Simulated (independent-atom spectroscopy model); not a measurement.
# TaRu: what X-rays and electrons would show

What would one expect for TaRu? Wanted: its core-loss edges, its photoelectron survey, its thin-foil X-ray spectrum and its attenuation of X-rays.

The numbers are computed with independent-atom spectroscopy model (version 2): independent atoms, textbook formulas over atomic cross sections; no chemical shifts or fine structure; level and line energies, yields and scattering factors come from tables.

### Step 1. What is given

| Item | Value |
| --- | --- |
| formula | TaRu |
| density | 14.825 g/cm³ (from a deposited cell) |
| molar mass | 282.02 g/mol |
| atoms per volume | 63.3 per nm³ |

```
element  atoms (%)  mass (%)
     Ta       50.0      64.2
     Ru       50.0      35.8
```

### Step 2. Core-loss edges

Model: core-loss signal of a thin specimen = atoms x partial cross section (first Born, Dirac-Hartree-Slater continuum), each subshell from its own tabulated edge; single scattering, no white lines; K, p, d and f edges from 35 to 3200 eV, the lower partner alone where a pair is split widely.

Given to the script:

```json
{
  "elements": ["Ta", "Ru"],
  "counts": [1, 1],
  "density": 14.825,
  "beam_energy": 80,
  "collection_angle": 50,
  "window": 100
}
```

Units: density in g/cm³, beam_energy in keV, collection_angle in mrad, window in eV.

The script writes no log. Its result record:

```text
{
  "status": "converged",
  "edge_element": ["Ru", "Ta", "Ru", "Ta", "Ru", "Ta", "Ta", "Ru"],
  "edge_name": ["N23", "N45", "M45", "N3", "M23", "M5", "M3", "L3"],
  "edge_energy [eV]": [43.2, 226.4, 280.0, 400.9, 461.5, 1735.0, 2194.0, 2838.0],
  "edge_cross_section [b]": [193420.0, 12424.0, 39080.0, 2661.1, 5430.3, 687.43, 144.2, 113.72],
  "edge_signal [% of strongest]": [100.0, 6.4232, 20.204, 1.3758, 2.8075, 0.3554, 0.07455, 0.058796]
}
```

Spectrum (EELS), without widths or background.

```
Ru N23 43.20       100 ################################
Ta N45 226.4      6.42 #####################
Ru M45 280.0      20.2 ##########################
 Ta N3 400.9      1.38 ###############
Ru M23 461.5      2.81 ##################
  Ta M5 1735     0.355 ##########
  Ta M3 2194    0.0745 ####
  Ru L3 2838    0.0588 ###
```
(bars on a logarithmic scale, % of the strongest)

### Step 3. Photoelectron survey

Model: photoelectron survey: area = atoms x Dirac-Hartree-Slater cross section x dipole angular factor (unpolarised) x TPP-2M path with the stated gap; tabulated elemental binding energies, no chemical shifts, flat transmission; full shells over 14 eV, above 150 eV kinetic energy and 1 percent.

Given to the script:

```json
{
  "elements": ["Ta", "Ru"],
  "counts": [1, 1],
  "density": 14.825,
  "photon_energy": 5414.7,
  "source_analyser_angle": 54.7,
  "valence_electrons": 13,
  "tpp_gap_parameter": 0.0
}
```

Units: density in g/cm³, photon_energy in eV, source_analyser_angle in degrees, tpp_gap_parameter in eV.

The script writes no log. Its result record:

```text
{
  "status": "converged",
  "peak_element": ["Ta", "Ta", "Ta", "Ta", "Ru", "Ru", "Ta", "Ru", "Ta", "Ta", "Ru", "Ru", "Ta", "Ru", "Ta", "Ru", "Ta", "Ru", "Ta", "Ta", "Ta", "Ta", "Ta", "Ru", "Ru", "Ru"],
  "peak_orbital": ["4f7/2", "4f5/2", "5p3/2", "5p1/2", "4p3/2", "4p1/2", "5s", "4s", "4d5/2", "4d3/2", "3d5/2", "3d3/2", "4p3/2", "3p3/2", "4p1/2", "3p1/2", "4s", "3s", "3d5/2", "3d3/2", "3p3/2", "3p1/2", "3s", "2p3/2", "2p1/2", "2s"],
  "peak_binding [eV]": [21.6, 23.5, 32.7, 42.2, 43.2, 46.3, 69.7, 75.0, 226.4, 237.9, 280.0, 284.2, 400.9, 461.5, 463.4, 483.3, 563.4, 586.1, 1735.0, 1793.0, 2194.0, 2469.0, 2708.0, 2838.0, 2967.0, 3224.0],
  "peak_area [% of strongest]": [2.6199, 2.1199, 4.1095, 2.3753, 3.2888, 1.834, 2.4458, 2.7703, 23.185, 17.17, 5.6697, 4.0171, 27.593, 20.366, 14.989, 11.221, 12.52, 13.992, 100.0, 72.599, 86.159, 41.948, 28.437, 86.187, 45.966, 37.861]
}
```

With kinetic energies (work function left out):

```
    peak  binding (eV)  kinetic (eV)  area (%)
Ta 4f7/2          21.6        5393.1      2.62
Ta 4f5/2          23.5        5391.2      2.12
Ta 5p3/2          32.7        5382.0      4.11
Ta 5p1/2          42.2        5372.5      2.38
Ru 4p3/2          43.2        5371.5      3.29
Ru 4p1/2          46.3        5368.4      1.83
   Ta 5s          69.7        5345.0      2.45
   Ru 4s          75.0        5339.7      2.77
Ta 4d5/2         226.4        5188.3      23.2
Ta 4d3/2         237.9        5176.8      17.2
Ru 3d5/2         280.0        5134.7      5.67
Ru 3d3/2         284.2        5130.5      4.02
Ta 4p3/2         400.9        5013.8      27.6
Ru 3p3/2         461.5        4953.2      20.4
Ta 4p1/2         463.4        4951.3      15.0
Ru 3p1/2         483.3        4931.4      11.2
   Ta 4s         563.4        4851.3      12.5
   Ru 3s         586.1        4828.6      14.0
Ta 3d5/2        1735.0        3679.7       100
Ta 3d3/2        1793.0        3621.7      72.6
Ta 3p3/2        2194.0        3220.7      86.2
Ta 3p1/2        2469.0        2945.7      41.9
   Ta 3s        2708.0        2706.7      28.4
Ru 2p3/2        2838.0        2576.7      86.2
Ru 2p1/2        2967.0        2447.7      46.0
   Ru 2s        3224.0        2190.7      37.9
```

Spectrum (XPS); heights are relative areas.

```
Ta 4f7/2 21.60      2.62 #
Ta 4f5/2 23.50      2.12 #
Ta 5p3/2 32.70      4.11 #
Ta 5p1/2 42.20      2.38 #
Ru 4p3/2 43.20      3.29 #
Ru 4p1/2 46.30      1.83 #
   Ta 5s 69.70      2.45 #
   Ru 4s 75.00      2.77 #
Ta 4d5/2 226.4      23.2 #######
Ta 4d3/2 237.9      17.2 #####
Ru 3d5/2 280.0      5.67 ##
Ru 3d3/2 284.2      4.02 #
Ta 4p3/2 400.9      27.6 #########
Ru 3p3/2 461.5      20.4 #######
Ta 4p1/2 463.4      15.0 #####
Ru 3p1/2 483.3      11.2 ####
   Ta 4s 563.4      12.5 ####
   Ru 3s 586.1      14.0 ####
 Ta 3d5/2 1735       100 ################################
 Ta 3d3/2 1793      72.6 #######################
 Ta 3p3/2 2194      86.2 ############################
 Ta 3p1/2 2469      41.9 #############
    Ta 3s 2708      28.4 #########
 Ru 2p3/2 2838      86.2 ############################
 Ru 2p1/2 2967      46.0 ###############
    Ru 2s 3224      37.9 ############
```
(% of the strongest)

### Step 4. Thin-foil X-ray spectrum

Model: thin-foil X-ray emission: photons = atoms x relativistic binary-encounter-Bethe cross section (averaged denominator) with Coster-Kronig feeding x tabulated yield and branching; no absorption or detector response; main K, L (from Ca) and M (from Gd) lines over 0.5 percent, close pairs merged.

Given to the script:

```json
{
  "elements": ["Ta", "Ru"],
  "counts": [1, 1],
  "density": 14.825,
  "beam_energy": 100.0,
  "range_end": 20
}
```

Units: density in g/cm³, beam_energy in keV, range_end in keV.

The script writes no log. Its result record:

```text
{
  "status": "converged",
  "line_element": ["Ta", "Ta", "Ru", "Ru", "Ru", "Ru", "Ru", "Ru", "Ru", "Ru", "Ta", "Ta", "Ta", "Ta", "Ta", "Ta", "Ta", "Ta", "Ta", "Ta", "Ru", "Ru"],
  "line_name": ["Ma1+2", "Mb", "Ll", "Ln", "La1+2", "Lb1", "Lb3+4", "Lb2+15", "Lg1", "Lg2+3", "Ll", "La1+2", "Ln", "Lb4", "Lb6", "Lb1", "Lb3", "Lb2+15", "Lg1", "Lg2+3", "Ka2", "Ka1"],
  "line_energy [keV]": [1.7094, 1.7657, 2.2529, 2.3819, 2.5581, 2.6833, 2.7552, 2.8359, 2.9649, 3.1809, 7.1731, 8.1401, 8.4281, 9.2128, 9.3156, 9.3429, 9.4875, 9.6506, 10.895, 11.251, 19.15, 19.279],
  "line_intensity [% of strongest]": [100.0, 31.284, 2.2741, 0.67097, 60.59, 21.875, 4.9916, 3.3419, 1.231, 0.83601, 2.221, 48.14, 0.53464, 3.7184, 0.52885, 19.916, 4.7294, 8.4382, 3.6634, 2.1267, 6.2209, 11.804]
}
```

Spectrum (EDX), without widths or background.

```
 Ta Mα1+2 1.709       100 ################################
    Ta Mβ 1.766      31.3 ##########
    Ru Lℓ 2.253      2.27 #
    Ru Lη 2.382     0.671 
 Ru Lα1+2 2.558      60.6 ###################
   Ru Lβ1 2.683      21.9 #######
 Ru Lβ3+4 2.755      4.99 ##
Ru Lβ2+15 2.836      3.34 #
   Ru Lγ1 2.965      1.23 
 Ru Lγ2+3 3.181     0.836 
    Ta Lℓ 7.173      2.22 #
 Ta Lα1+2 8.140      48.1 ###############
    Ta Lη 8.428     0.535 
   Ta Lβ4 9.213      3.72 #
   Ta Lβ6 9.316     0.529 
   Ta Lβ1 9.343      19.9 ######
   Ta Lβ3 9.488      4.73 ##
Ta Lβ2+15 9.651      8.44 ###
   Ta Lγ1 10.89      3.66 #
 Ta Lγ2+3 11.25      2.13 #
   Ru Kα2 19.15      6.22 ##
   Ru Kα1 19.28      11.8 ####
```
(% of the strongest)

### Step 5. Attenuation of hard X-rays

Model: mass attenuation by the mixture rule over the Elam, Ravel and Sieber tables (photoabsorption, coherent and incoherent scattering); narrow-beam half-value layer.

Given to the script:

```json
{
  "elements": ["Ta", "Ru"],
  "counts": [1, 1],
  "density": 14.825,
  "photon_energy": [5, 59.54, 62.4, 100, 122.1, 150, 507.0, 511, 661.7]
}
```

Units: density in g/cm³, photon_energy in keV.

The script writes no log. Its result record:

```text
{
  "status": "converged",
  "mass_attenuation [cm^2/g]": [562.96, 4.1001, 3.6243, 3.2006, 1.9238, 1.1488, 0.11708, 0.11602, 0.088598],
  "half_value_layer [mm]": [0.00083053, 0.11404, 0.12901, 0.14608, 0.24304, 0.40701, 3.9933, 4.03, 5.2772],
  "photo_share [%]": [98.887, 89.066, 88.307, 92.152, 89.266, 85.031, 33.457, 33.128, 23.675],
  "coherent_share [%]": [1.1077, 8.3074, 8.7123, 4.4879, 5.2625, 6.1026, 6.176, 6.1388, 4.8689],
  "incoherent_share [%]": [0.0055961, 2.6265, 2.9809, 3.3599, 5.4719, 8.8668, 60.367, 60.733, 71.456]
}
```

With the share that passes 1 mm:

```
energy (keV)  μ/ρ (cm²/g)  μ (1/cm)  half-value layer (mm)  through 1 mm
       5.000          563      8350               8.31e-04       < 1e-13
       59.54         4.10      60.8                  0.114        0.0023
       62.40         3.62      53.7                  0.129        0.0046
       100.0         3.20      47.4                  0.146        0.0087
       122.1         1.92      28.5                  0.243         0.058
       150.0         1.15      17.0                  0.407          0.18
       507.0        0.117      1.74                   3.99          0.84
       511.0        0.116      1.72                   4.03          0.84
       661.7       0.0886      1.31                   5.28          0.88
```

### Step 6. Summary of results

| quantity | value |
| --- | --- |
| strongest loss edge | Ru N23, 43.20 eV |
| strongest photoelectron peak | Ta 3d5/2, 1735 eV |
| strongest thin-foil line | Ta Mα1+2, 1.709 keV |
| half-value layer at 5.000 and 661.7 keV | 8.31e-04 and 5.28 mm |

In words: In the loss spectrum the strongest is Ru N23 at 43.20 eV; Ru gives 94 % of the summed signal with 50 % of the atoms. The strongest feature of the survey is Ta 3d5/2 at 1735 eV. With 50 % of the atoms, Ta carries 65 % of the listed signal. Ru 2p3/2 follows closely at 86 %. Ru 3p3/2 and Ta 4p1/2 lie only 1.9 eV apart and may overlap, as may others. At this photon energy non-dipole terms, left out here, change the areas. In the thin-foil spectrum the strongest is Ta Mα1+2 at 1.709 keV; Ta gives 66 % of the summed signal with 50 % of the atoms. Compton scattering overtakes photoabsorption between 150.0 and 507.0 keV. Bonding is absent from the model, so shifts and fine structure near edges are missing.
